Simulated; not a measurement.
**SrMgGa3: one candidate of a structure search**

Aim: relax a trial structure of SrMgGa3 and see where it ends.

Method: DFT PBE, scalar-relativistic, plane waves, PAW.

## Step 1: The system as given

Symmetry: Pm-3m, No. 221, cubic system. Conventional cell: a = 4.445 Å, b = 4.445 Å, c = 4.445 Å, α = 90.00°, β = 90.00°, γ = 90.00°. Around Sr (site symmetry m-3m) lie 12 Ga at 3.14 Å. Mg (site symmetry m-3m) has 6 Ga at 2.22 Å as nearest neighbours. Ga (site symmetry 4/mmm) has 2 Mg at 2.22 Å as nearest neighbours.

Structure file:

```xyz
5
Lattice="4.4447 0.0000 0.0000 0.0000 4.4447 0.0000 0.0000 0.0000 4.4447" Properties=species:S:1:pos:R:3 pbc="T T T"
Sr    2.2224    2.2224    2.2224
Mg    0.0000    0.0000    0.0000
Ga    2.2224    0.0000    0.0000
Ga    0.0000    2.2224    0.0000
Ga    0.0000    0.0000    2.2224
```

Recipe of the guess: species swapped into a database cell of SrCrO3 (Pm-3m, No. 221), with Mg on the Cr sites and Ga on the O sites. The dimensions are guesses.

## Step 2: The guess as it stands, on a coarse mesh

Input file input.yaml:

```yaml
crystal:
  lattice:
    - [4.44472833, 0.0, 0.0]
    - [0.0, 4.44472833, 0.0]
    - [0.0, 0.0, 4.44472833]
  atoms:
    - { symbol: Sr, position: [0.5, 0.5, 0.5] }
    - { symbol: Mg, position: [0.0, 0.0, 0.0] }
    - { symbol: Ga, position: [0.5, 0.0, 0.0] }
    - { symbol: Ga, position: [0.0, 0.5, 0.0] }
    - { symbol: Ga, position: [0.0, 0.0, 0.5] }
basis:
  ecutwfc: 420
kpoints:
  mp_grid: { grid: [4, 4, 4] }
hamiltonian:
  xc: pbe
scf:
  occupations: { method: gaussian, width: 0.1 }
  lower_state_search: "off"
output:
  forces: true
  stress: true
  eigenvalues: true
```

Run with:

```bash
> dft run input.yaml --threads 1 --pin off --max-ram 2560MiB --backend cpu --events-out ev --progress --plain --runs-dir out
```

The program printed:

```text
[... 35 lines left out ...]
SCF 1 converged in 7 iterations: F = -16813.748209 eV  dr2 = 5.12e-8
SCF converged after 7 iterations
Free energy (F): -16813.748209 eV
Harris-Foulkes:  -16813.748209 eV  (|F-HF|=1.97e-8)
Internal energy: -16813.732804 eV  (E = F + TS)
E sigma→0 (E₀):  -16813.740506 eV
Entropy (-TS):   -0.015405 eV (-3.081 meV/atom)
Fermi energy:    11.660539 eV
--- Per-component energies (eV) ---
  E_band       = -401.157982
  E_kinetic    = 685.432384
  E_local      = -7768.188070  (includes V_loc(G=0)·N_el)
  E_nonlocal   = 1558.075343
  E_hartree    = 3386.930089
  E_xc         = -422.304630
  E_vxc        = -389.481023  (∫ρ·V_xc dr)
  E_paw        = -8930.460310  (= ΣΔE_a)
  E_vpaw       = -1260.848910  (= ΣTr[D̂ρ^β])
  E_aug_tail   = -0.000406  (compensation charges beyond the density's cutoff)
  E_ewald      = -5323.217203
  E_smearing   = -0.015405  (= −TS)
  E_closure    = 0.000000  (closes the sum)
  Σ components = -16813.748209   (vs F -16813.748209, Δ=0.00e0)
--- Forces (eV/Å), atoms counted from 1 ---
  atom   1  Sr     0.00000000     0.00000000    -0.00000000
  atom   2  Mg    -0.00000000     0.00000000     0.00000000
  atom   3  Ga    -0.00000000    -0.00000000    -0.00000000
  atom   4  Ga     0.00000000     0.00000000    -0.00000000
  atom   5  Ga     0.00000000     0.00000000    -0.00000000
  max |Σ_I F_I| component: 1.77e-29 eV/Å
--- Stress (GPa, compression-positive) ---
       32.320316       0.000000       0.000000
        0.000000      32.320316       0.000000
        0.000000       0.000000      32.320316
  P = ⅓ Tr σ = 32.3203 GPa (323.203 kbar)
--- Band table (eV; the first three rows and the last of 10) ---
  k-point 0: bands = ["-64.0586", "-30.8281", "-30.8281", "-30.8281", "-23.1684", "-5.3247", "-5.3247", "-5.3247", "-3.8633", "-3.6922", "-3.6922", "-3.6922", "-3.6370", "-3.6370", "-3.4641", "-3.4641", "-3.4145", "-3.4145", "-3.4145", "-3.4115", "-3.4115", "-3.4115", "-3.3045", "1.1493", "7.3398", "7.3398", "8.9151", "8.9151", "8.9151", "14.6110", "14.9377", "14.9377", "14.9377", "14.9954", "14.9954", "14.9954"]
  k-point 1: bands = ["-64.0586", "-30.8300", "-30.8282", "-30.8282", "-23.1661", "-5.4238", "-5.3358", "-5.3358", "-3.8242", "-3.6879", "-3.6500", "-3.6500", "-3.6466", "-3.6357", "-3.4528", "-3.4527", "-3.4527", "-3.4422", "-3.4183", "-3.4115", "-3.3926", "-3.3926", "-3.3218", "1.6741", "5.5040", "7.6568", "9.0449", "9.0449", "10.6308", "12.2949", "13.0573", "13.0573", "15.2617", "15.4102", "16.1283", "16.1283"]
  k-point 2: bands = ["-64.0586", "-30.8319", "-30.8282", "-30.8282", "-23.1639", "-5.5174", "-5.3466", "-5.3466", "-3.7744", "-3.6834", "-3.6686", "-3.6345", "-3.5517", "-3.5517", "-3.5502", "-3.5502", "-3.4416", "-3.4223", "-3.4115", "-3.4094", "-3.3705", "-3.3705", "-3.3499", "2.7093", "3.8098", "8.1285", "9.1798", "9.1798", "10.9213", "12.4387", "12.4387", "12.6847", "13.6275", "15.2491", "15.2491", "15.6385"]
  k-point 9: bands = ["-64.0584", "-30.8320", "-30.8320", "-30.8320", "-23.1563", "-5.4187", "-5.4187", "-5.4187", "-3.7126", "-3.7126", "-3.7126", "-3.5677", "-3.5677", "-3.5677", "-3.5474", "-3.5474", "-3.5474", "-3.4913", "-3.3855", "-3.3855", "-3.3486", "-3.3486", "-3.3486", "5.0821", "5.0821", "5.0821", "5.9454", "9.3106", "9.3106", "9.3106", "15.0546", "16.8606", "16.8606", "17.2009", "17.2009", "17.8276"]
```

Run time: 2.2 s. Hardware: 1 thread of Arm Neoverse V1, shared host; peak memory 0.33 GiB.

Read-out: pressure 32.3 GPa, largest force 0.00 eV/Å, gap on this mesh none (metal). A guess like this is first relaxed loosely on the coarse mesh.

## Step 3: Rough relaxation on the coarse mesh

Changes to input.yaml since step 2:

```diff
@@ -24 +24,6 @@
   eigenvalues: true
+relax:
+  adjacent_minimum: "off"
+  f_tol: 0.04
+  max_steps: 70
+  cell: { stress_tol: 0.4 }
```

Run with:

```bash
> dft run input.yaml --threads 1 --pin off --max-ram 2560MiB --backend cpu --events-out ev --progress --plain --runs-dir out
```

The program printed:

```text
Warning: RAYON_NUM_THREADS=1 ignored (pool sized by the plan → 1); use --threads N
Engine: dft, aarch64-unknown-linux-gnu
Pseudopotentials: kind: paw
Pseudopotential: Sr, paw, valence charge 10, recommended cutoff 420 eV (normal), Sr.paw
Pseudopotential: Mg, paw, valence charge 10, recommended cutoff 420 eV (normal), Mg.paw
Pseudopotential: Ga, paw, valence charge 13, recommended cutoff 420 eV (normal), Ga.paw
Functional definition: PBE
  parameter kappa = 0.804
  parameter beta = 0.06672455060314922
  exchange = pbe_x(kappa = kappa, mu = beta*pi^2/3)
  correlation = pbe_c(beta = beta)
Crystal: 5 atoms, lattice volume = 87.808 Å³
Basis set: ecut = 420 eV, 1743 PW (Γ), exchange–correlation on 60×60×60 points (8 copies of the dense FFT grid, shifted against one another)
Bands: 36, of which v1, the nominal top of the filled ones, is band 30 counted from 1 (29 counted from 0)
Symmetry: 48 space group operations
Space group: Pm-3m (ITA 221), of the structure as read, at distance tolerance 4.4e-5 Å
k-points: 10 of 64
Non-local potential: Sr, projectors of the file, l = 0: 3, l = 1: 2, l = 2: 2
Non-local potential: Mg, projectors of the file, l = 0: 3, l = 1: 2, l = 2: 1
Non-local potential: Ga, projectors of the file, l = 0: 2, l = 1: 2, l = 2: 3, l = 3: 1
PAW form: soft (Blöchl's): semilocal exchange-correlation on the pseudo side does not see the compensation charge
PAW one-centre angular grid: Sr, 110 points (default); XC on 64 Gauss nodes
PAW one-centre angular grid: Mg, 110 points (default); XC on 64 Gauss nodes
PAW one-centre angular grid: Ga, 590 points (default); XC on 64 Gauss nodes
Initial density: superposition of atomic densities (neutral atoms: chi_scale 0, normalization atom), corrected by the library's trained network
Initial wavefunctions: pseudopotential atomic-orbital guess
Functional: x = pbe(κ = 0.804, μ = 0.2195149727645171), c = pbe(β = 0.06672455060314922)
SCF iter   1: F=—  HF=-16813.748517 eV  |F-HF|=—  |Δ(HF+E_count)|=         —  Δρ=2.24e-3  dr2=4.50e-3  ethr=1.77e-3  ⟨swp⟩=7.6  Hψ=1665  notcnv=0
preconditioner: auto → Kerker (q_TF=auto, 2.553 Å⁻¹)  [metal: Δε(μ)=0.054 eV  Ē_g=15.521 eV  σ=0.100 eV  W_gap=0.28  n_scr=26 (ndim 8)  ℏωp=27.7 eV  f_vac=0.000  D(μ)=3.05/eV (n_scr^D=26)]
SCF iter   2: F=—  HF=-16813.748608 eV  |F-HF|=—  |Δ(HF+E_count)|=   9.07e-5  Δρ=1.29e-3  dr2=1.71e-3  ethr=7.63e-6  ⟨swp⟩=2.1  Hψ=697  notcnv=0  defer=1
SCF iter   3: F=—  HF=-16813.748299 eV  |F-HF|=—  |Δ(HF+E_count)|=   3.09e-4  Δρ=4.69e-4  dr2=2.76e-4  ethr=2.90e-6  ⟨swp⟩=3.0  Hψ=642  notcnv=0  defer=1
SCF iter   4: F=—  HF=-16813.748185 eV  |F-HF|=—  |Δ(HF+E_count)|=   1.13e-4  Δρ=2.17e-4  dr2=3.15e-5  ethr=4.67e-7  ⟨swp⟩=2.0  Hψ=629  notcnv=0  defer=1
SCF iter   5: F=—  HF=-16813.748212 eV  |F-HF|=—  |Δ(HF+E_count)|=   2.67e-5  Δρ=6.19e-5  dr2=3.61e-6  ethr=5.35e-8  ⟨swp⟩=2.0  Hψ=620  notcnv=0  defer=1
SCF iter   6: F=—  HF=-16813.748209 eV  |F-HF|=—  |Δ(HF+E_count)|=   3.21e-6  Δρ=2.67e-5  dr2=7.99e-7  ethr=6.13e-9  ⟨swp⟩=2.0  Hψ=628  notcnv=0  defer=1
SCF iter   7: F=-16813.748209 eV  HF=-16813.748209 eV  |F-HF|=1.97e-8  |Δ(HF+E_count)|=   3.92e-7  Δρ=7.73e-6  dr2=5.12e-8  ethr=1.69e-10  ⟨swp⟩=7.7  Hψ=1904  notcnv=0
SCF 1 converged in 7 iterations: F = -16813.748209 eV  dr2 = 5.12e-8
relax step   1: F+E_penalty+E_count = -16813.74820852 eV  Δ(F+E_penalty+E_count) = +0.000e0 eV  max|allowed force component| = 1.096e-29 eV/Å  Δτ_max = 0.0000 Å  P = +32.320 GPa  Ω = 87.808 Å³  (7 SCF iters, dr2 threshold 1.00e-7 eV, accepted)
Crystal: 5 atoms, lattice volume = 101.287 Å³
Basis set: ecut = 420 eV, 1935 PW (Γ), exchange–correlation on 60×60×60 points (8 copies of the dense FFT grid, shifted against one another)
Initial density: handed on by an earlier stage of this run
Initial wavefunctions: those handed on with the density
iter 1 solved again at ethr=1.28e-4 eV; its pass at ethr=3.10e-3 eV (dr2=7.57e-2 eV) is discarded
SCF iter   1: F=—  HF=-16815.751496 eV  |F-HF|=—  |Δ(HF+E_count)|=         —  Δρ=7.80e-3  dr2=7.58e-2  ethr=1.28e-4  ⟨swp⟩=1.0  Hψ=2300  notcnv=0
preconditioner: auto → Resta (q_TF=auto, 2.493 Å⁻¹)  ε∞=3.8  [insulator: Δε(μ)=0.304 eV  Ē_g=15.356 eV  σ=0.100 eV  W_gap=0.88  n_scr=26 (ndim 8)  ℏωp=25.8 eV  f_vac=0.000  D(μ)=0.79/eV (n_scr^D=0)  ε∞_Penn≈3.8]
SCF iter   2: F=—  HF=-16815.723962 eV  |F-HF|=—  |Δ(HF+E_count)|=   2.75e-2  Δρ=3.01e-3  dr2=1.36e-2  ethr=1.28e-4  ⟨swp⟩=2.2  Hψ=637  notcnv=0
SCF iter   3: F=—  HF=-16815.716373 eV  |F-HF|=—  |Δ(HF+E_count)|=   7.59e-3  Δρ=1.65e-3  dr2=3.31e-3  ethr=2.31e-5  ⟨swp⟩=2.0  Hψ=572  notcnv=0
SCF iter   4: F=—  HF=-16815.714907 eV  |F-HF|=—  |Δ(HF+E_count)|=   1.47e-3  Δρ=4.29e-4  dr2=1.14e-4  ethr=5.61e-6  ⟨swp⟩=2.0  Hψ=577  notcnv=0
SCF iter   5: F=—  HF=-16815.715276 eV  |F-HF|=—  |Δ(HF+E_count)|=   3.69e-4  Δρ=5.62e-5  dr2=3.60e-6  ethr=1.93e-7  ⟨swp⟩=2.0  Hψ=586  notcnv=0
SCF iter   6: F=-16815.715277 eV  HF=-16815.715277 eV  |F-HF|=2.26e-7  |Δ(HF+E_count)|=   1.86e-7  Δρ=1.90e-5  dr2=3.53e-7  ethr=8.47e-10  ⟨swp⟩=9.7  Hψ=2177  notcnv=0
SCF 2 converged in 6 iterations: F = -16815.715277 eV  dr2 = 3.53e-7
relax step   2: F+E_penalty+E_count = -16815.71527679 eV  Δ(F+E_penalty+E_count) = -1.967e0 eV  max|allowed force component| = 5.147e-30 eV/Å  Δτ_max = 0.0000 Å  P = +16.039 GPa  Ω = 101.287 Å³  energy of the carried Pulay correction = -2.321e-3 eV  (6 SCF iters, dr2 threshold 5.00e-7 eV, accepted)
Crystal: 5 atoms, lattice volume = 116.078 Å³
Basis set: ecut = 420 eV, 2301 PW (Γ), exchange–correlation on 60×60×60 points (8 copies of the dense FFT grid, shifted against one another)
iter 1 solved again at ethr=9.85e-5 eV; its pass at ethr=3.10e-3 eV (dr2=5.81e-2 eV) is discarded
SCF iter   1: F=—  HF=-16816.715384 eV  |F-HF|=—  |Δ(HF+E_count)|=         —  Δρ=5.99e-3  dr2=5.84e-2  ethr=9.85e-5  ⟨swp⟩=1.9  Hψ=2145  notcnv=0
preconditioner: auto → Resta (q_TF=auto, 2.437 Å⁻¹)  ε∞=3.6  [insulator: Δε(μ)=0.307 eV  Ē_g=14.967 eV  σ=0.100 eV  W_gap=0.83  n_scr=26 (ndim 8)  ℏωp=24.1 eV  f_vac=0.000  D(μ)=0.68/eV (n_scr^D=0)  ε∞_Penn≈3.6]
SCF iter   2: F=—  HF=-16816.694226 eV  |F-HF|=—  |Δ(HF+E_count)|=   2.12e-2  Δρ=2.47e-3  dr2=1.20e-2  ethr=9.85e-5  ⟨swp⟩=2.0  Hψ=571  notcnv=0
SCF iter   3: F=—  HF=-16816.687800 eV  |F-HF|=—  |Δ(HF+E_count)|=   6.43e-3  Δρ=1.31e-3  dr2=2.20e-3  ethr=2.03e-5  ⟨swp⟩=2.0  Hψ=581  notcnv=0
SCF iter   4: F=—  HF=-16816.686648 eV  |F-HF|=—  |Δ(HF+E_count)|=   1.15e-3  Δρ=3.07e-4  dr2=8.31e-5  ethr=3.73e-6  ⟨swp⟩=2.3  Hψ=676  notcnv=0
SCF iter   5: F=—  HF=-16816.687025 eV  |F-HF|=—  |Δ(HF+E_count)|=   3.77e-4  Δρ=6.16e-5  dr2=6.01e-6  ethr=1.41e-7  ⟨swp⟩=2.0  Hψ=626  notcnv=0
SCF iter   6: F=—  HF=-16816.687023 eV  |F-HF|=—  |Δ(HF+E_count)|=   1.43e-6  Δρ=1.86e-5  dr2=5.80e-7  ethr=1.02e-8  ⟨swp⟩=2.0  Hψ=630  notcnv=0
SCF iter   7: F=-16816.687023 eV  HF=-16816.687023 eV  |F-HF|=2.67e-9  |Δ(HF+E_count)|=   1.58e-9  Δρ=5.04e-6  dr2=2.80e-8  ethr=8.47e-10  ⟨swp⟩=8.5  Hψ=1780  notcnv=0
SCF 3 converged in 7 iterations: F = -16816.687023 eV  dr2 = 2.80e-8
relax step   3: F+E_penalty+E_count = -16816.68702333 eV  Δ(F+E_penalty+E_count) = -9.717e-1 eV  max|allowed force component| = 7.402e-30 eV/Å  Δτ_max = 0.0000 Å  P = +5.954 GPa  Ω = 116.078 Å³  energy of the carried Pulay correction = -4.518e-3 eV  (7 SCF iters, dr2 threshold 5.00e-7 eV, accepted)
[... 12 lines left out ...]
relax step   4: F+E_penalty+E_count = -16816.91326650 eV  Δ(F+E_penalty+E_count) = -2.262e-1 eV  max|allowed force component| = 1.896e-29 eV/Å  Δτ_max = 0.0000 Å  P = +0.956 GPa  Ω = 127.000 Å³  energy of the carried Pulay correction = -5.950e-3 eV  (7 SCF iters, dr2 threshold 5.00e-7 eV, accepted)
[... 9 lines left out ...]
relax step   5: F+E_penalty+E_count = -16816.92021872 eV  Δ(F+E_penalty+E_count) = -6.952e-3 eV  max|allowed force component| = 1.228e-29 eV/Å  Δτ_max = 0.0000 Å  P = +0.049 GPa  Ω = 129.325 Å³  energy of the carried Pulay correction = -6.237e-3 eV  (5 SCF iters, dr2 threshold 5.00e-7 eV, accepted)
[... 12 lines left out ...]
relax step   6: F+E_penalty+E_count = -16817.00366075 eV  Δ(F+E_penalty+E_count) = -8.344e-2 eV  max|allowed force component| = 4.411e-30 eV/Å  Δτ_max = 0.0000 Å  P = +1.401 GPa  Ω = 129.325 Å³  stress off target by 1.40e0 GPa  SCF on the basis re-selected at this cell (its energy is not comparable with the rows above)  (7 SCF iters)
[... 12 lines left out ...]
relax step   7: F+E_penalty+E_count = -16817.02474257 eV  Δ(F+E_penalty+E_count) = -2.108e-2 eV  max|allowed force component| = 4.036e-30 eV/Å  Δτ_max = 0.0000 Å  P = +0.496 GPa  Ω = 133.022 Å³  energy of the carried Pulay correction = -4.982e-4 eV  (6 SCF iters, dr2 threshold 5.00e-7 eV, accepted)
[... 10 lines left out ...]
relax step   8: F+E_penalty+E_count = -16817.02791249 eV  Δ(F+E_penalty+E_count) = -3.170e-3 eV  max|allowed force component| = 3.149e-30 eV/Å  Δτ_max = 0.0000 Å  P = +0.052 GPa  Ω = 135.095 Å³  energy of the carried Pulay correction = -8.265e-4 eV  (5 SCF iters, dr2 threshold 5.00e-7 eV, accepted)
iter 1 solved again at ethr=4.97e-7 eV; its pass at ethr=3.10e-3 eV (dr2=2.93e-4 eV) is discarded
SCF iter   1: F=—  HF=-16817.025485 eV  |F-HF|=—  |Δ(HF+E_count)|=         —  Δρ=4.73e-4  dr2=6.93e-6  ethr=4.97e-7  ⟨swp⟩=3.1  Hψ=2655  notcnv=0
preconditioner: auto → Resta (q_TF=auto, 2.376 Å⁻¹)  ε∞=3.4  [insulator: Δε(μ)=0.154 eV  Ē_g=14.437 eV  σ=0.100 eV  W_gap=0.50  n_scr=26 (ndim 8)  ℏωp=22.4 eV  f_vac=0.000  D(μ)=2.61/eV (n_scr^D=18)  ε∞_Penn≈3.4]
SCF iter   2: F=—  HF=-16817.027821 eV  |F-HF|=—  |Δ(HF+E_count)|=   2.34e-3  Δρ=2.40e-4  dr2=2.07e-6  ethr=1.18e-8  ⟨swp⟩=2.0  Hψ=619  notcnv=0
SCF iter   3: F=—  HF=-16817.028531 eV  |F-HF|=—  |Δ(HF+E_count)|=   7.10e-4  Δρ=3.22e-5  dr2=7.39e-8  ethr=3.51e-9  ⟨swp⟩=2.0  Hψ=609  notcnv=0
SCF iter   4: F=—  HF=-16817.028543 eV  |F-HF|=—  |Δ(HF+E_count)|=   1.26e-5  Δρ=2.93e-6  dr2=8.09e-9  ethr=1.25e-10  ⟨swp⟩=2.0  Hψ=619  notcnv=0
SCF iter   5: F=-16817.028543 eV  HF=-16817.028543 eV  |F-HF|=1.56e-9  |Δ(HF+E_count)|=   7.62e-9  Δρ=9.48e-7  dr2=1.49e-9  ethr=5.42e-12  ⟨swp⟩=6.2  Hψ=1668  notcnv=0
SCF 9 converged in 5 iterations: F = -16817.028543 eV  dr2 = 1.49e-9
relax step   9: F+E_penalty+E_count = -16817.02854331 eV  Δ(F+E_penalty+E_count) = -6.308e-4 eV  max|allowed force component| = 4.799e-30 eV/Å  Δτ_max = 0.0000 Å  P = +0.040 GPa  Ω = 135.095 Å³  stress off target by 4.04e-2 GPa  SCF on the basis re-selected at this cell (its energy is not comparable with the rows above)  (5 SCF iters)
basis re-selected at this cell: Δ(F+E_penalty+E_count) = -6.308e-4 eV, ΔP = -0.011 GPa vs the last step (what re-selecting the basis moved, of the pressure what is left beyond the Pulay correction that the steps carried, after the strain that the cell walked since its last selection, with what the two solves' SCF thresholds leave and, on support functions, any second-order correction that the steps lacked; it is no measure of the basis error at this ecutwfc). This SCF's stress stands 4.04e-2 GPa from its target on what of the cell is left free (relax.cell.stress_tol is 4.00e-1 GPa) and its largest allowed force component is 4.80e-30 eV/Å (relax.f_tol is 4.00e-2 eV/Å): within both
SCF converged after 5 iterations
Free energy (F): -16817.028543 eV
Harris-Foulkes:  -16817.028543 eV  (|F-HF|=1.56e-9)
Internal energy: -16817.015502 eV  (E = F + TS)
E sigma→0 (E₀):  -16817.022023 eV
Entropy (-TS):   -0.013041 eV (-2.608 meV/atom)
Fermi energy:    6.822414 eV
--- Per-component energies (eV) ---
  E_band       = -682.868899
  E_kinetic    = 660.426007
  E_local      = -8902.822688  (includes V_loc(G=0)·N_el)
  E_nonlocal   = 1560.015628
  E_hartree    = 3823.348749
  E_xc         = -408.564961
  E_vxc        = -371.051421  (∫ρ·V_xc dr)
  E_paw        = -8938.304573  (= ΣΔE_a)
  E_vpaw       = -1276.133754  (= ΣTr[D̂ρ^β])
  E_aug_tail   = -0.000279  (compensation charges beyond the density's cutoff)
  E_ewald      = -4611.113385
  E_smearing   = -0.013041  (= −TS)
  E_closure    = -0.000000  (closes the sum)
  Σ components = -16817.028543   (vs F -16817.028543, Δ=0.00e0)
--- Forces (eV/Å), atoms counted from 1 ---
  atom   1  Sr    -0.00000000    -0.00000000    -0.00000000
  atom   2  Mg     0.00000000    -0.00000000     0.00000000
  atom   3  Ga    -0.00000000    -0.00000000     0.00000000
  atom   4  Ga    -0.00000000     0.00000000     0.00000000
  atom   5  Ga     0.00000000    -0.00000000     0.00000000
  max |Σ_I F_I| component: 3.81e-30 eV/Å
--- Stress (GPa, compression-positive) ---
        0.040444      -0.000000      -0.000000
       -0.000000       0.040444      -0.000000
       -0.000000      -0.000000       0.040444
  P = ⅓ Tr σ = 0.0404 GPa (0.404 kbar)
--- Band table (eV; the first three rows and the last of 10) ---
  k-point 0: bands = ["-68.9311", "-35.6881", "-35.6881", "-35.6881", "-29.3475", "-11.3261", "-11.3261", "-11.3261", "-8.2720", "-8.2058", "-8.2058", "-8.2058", "-8.2030", "-8.2030", "-8.1496", "-8.1496", "-8.1420", "-8.1420", "-8.1420", "-8.1246", "-8.1246", "-8.1246", "-8.1067", "-1.7106", "2.3276", "2.3276", "4.7347", "4.7347", "4.7347", "8.0376", "9.2585", "9.2585", "9.2585", "9.5041", "9.5041", "9.6506"]
  k-point 1: bands = ["-68.9311", "-35.6883", "-35.6882", "-35.6882", "-29.3474", "-11.3368", "-11.3260", "-11.3260", "-8.2615", "-8.2085", "-8.2046", "-8.2028", "-8.1942", "-8.1942", "-8.1484", "-8.1438", "-8.1431", "-8.1413", "-8.1413", "-8.1361", "-8.1361", "-8.1246", "-8.1117", "-1.3940", "1.3106", "2.4537", "4.8955", "4.8955", "5.5406", "7.4467", "8.0057", "8.0057", "8.7850", "9.3112", "9.7249", "9.7249"]
  k-point 2: bands = ["-68.9311", "-35.6884", "-35.6882", "-35.6882", "-29.3472", "-11.3475", "-11.3258", "-11.3258", "-8.2474", "-8.2177", "-8.2034", "-8.2026", "-8.1671", "-8.1671", "-8.1648", "-8.1648", "-8.1472", "-8.1443", "-8.1389", "-8.1389", "-8.1351", "-8.1246", "-8.1196", "-0.8109", "0.2634", "2.5997", "5.0975", "5.0975", "6.6718", "6.8793", "7.1423", "7.4017", "7.4017", "9.2650", "9.2650", "10.0200"]
  k-point 9: bands = ["-68.9311", "-35.6884", "-35.6884", "-35.6884", "-29.3466", "-11.3398", "-11.3398", "-11.3398", "-8.2263", "-8.2263", "-8.2263", "-8.1692", "-8.1692", "-8.1692", "-8.1691", "-8.1691", "-8.1691", "-8.1642", "-8.1349", "-8.1349", "-8.1160", "-8.1160", "-8.1160", "0.9056", "0.9056", "0.9056", "2.2745", "5.0132", "5.0132", "5.0132", "8.5568", "10.3947", "10.3947", "10.9212", "10.9212", "10.9959"]
--- Relaxed structure (7 steps of the walk, 7 accepted, 2 SCFs on fresh bases) ---
  F+E_penalty+E_count = -16817.02854331 eV   max|allowed force component| = 4.799e-30 eV/Å   (the final SCF, on the basis selected at the relaxed cell)
  cell:  # Å, volume = 135.0955 Å³
    - [5.13113695840809, -1.4031202115671173e-32, 5.456801509097168e-34]
    - [-8.157115785290105e-33, 5.13113695840809, 2.567906592516314e-34]
    - [-4.590133034122912e-33, 2.567906592516314e-34, 5.13113695840809]
  atoms:
    - { symbol: Sr, position: [0.5, 0.5, 0.5] }
    - { symbol: Mg, position: [1.5526818412584186e-35, 7.628000906272493e-36, 5.777420804744809e-36] }
    - { symbol: Ga, position: [0.5, 4.062249004311782e-37, 3.610888003150285e-37] }
    - { symbol: Ga, position: [2.997037042448637e-35, 0.5, 3.6108880028711416e-37] }
    - { symbol: Ga, position: [2.9970370424472003e-35, -4.7844266038933164e-36, 0.5] }
```

Run time: 24 s. Hardware: 1 thread of Arm Neoverse V1, shared host; peak memory 0.39 GiB.

Step by step:

```
step  E - E(step 1) (eV/cell)  largest force component (eV/Å)  pressure (GPa)  volume (Å³)
   1                   0.0000                          0.0000           32.32        87.81
   2                  -1.9671                          0.0000           16.04       101.29
   3                  -2.9388                          0.0000            5.95       116.08
   4                  -3.1651                          0.0000            0.96       127.00
   5                  -3.1720                          0.0000            0.05       129.33
   6                  -3.2555                          0.0000            1.40       129.33
   7                  -3.2765                          0.0000            0.50       133.02
   8                  -3.2797                          0.0000            0.05       135.10
   9                  -3.2803                          0.0000            0.04       135.10
```

Step 1 is the start. Steps 6, 9 each repeat the geometry before them on a plane-wave basis chosen anew, so the energy can jump there without any move.

|  | before | after | change |
| --- | --- | --- | --- |
| a (Å) | 4.445 | 5.131 | +15.4 % |
| b (Å) | 4.445 | 5.131 | +15.4 % |
| c (Å) | 4.445 | 5.131 | +15.4 % |
| volume (Å³/atom) | 17.56 | 27.02 | +53.9 % |
| shortest distance (Å) | 2.222 | 2.566 | +15.4 % |
| space group (0.01 Å) | Pm-3m | Pm-3m | same |

Forces and stress were held to the start's 48 operations: a distortion of lower symmetry was not tested.

[end of part 1 of 2]
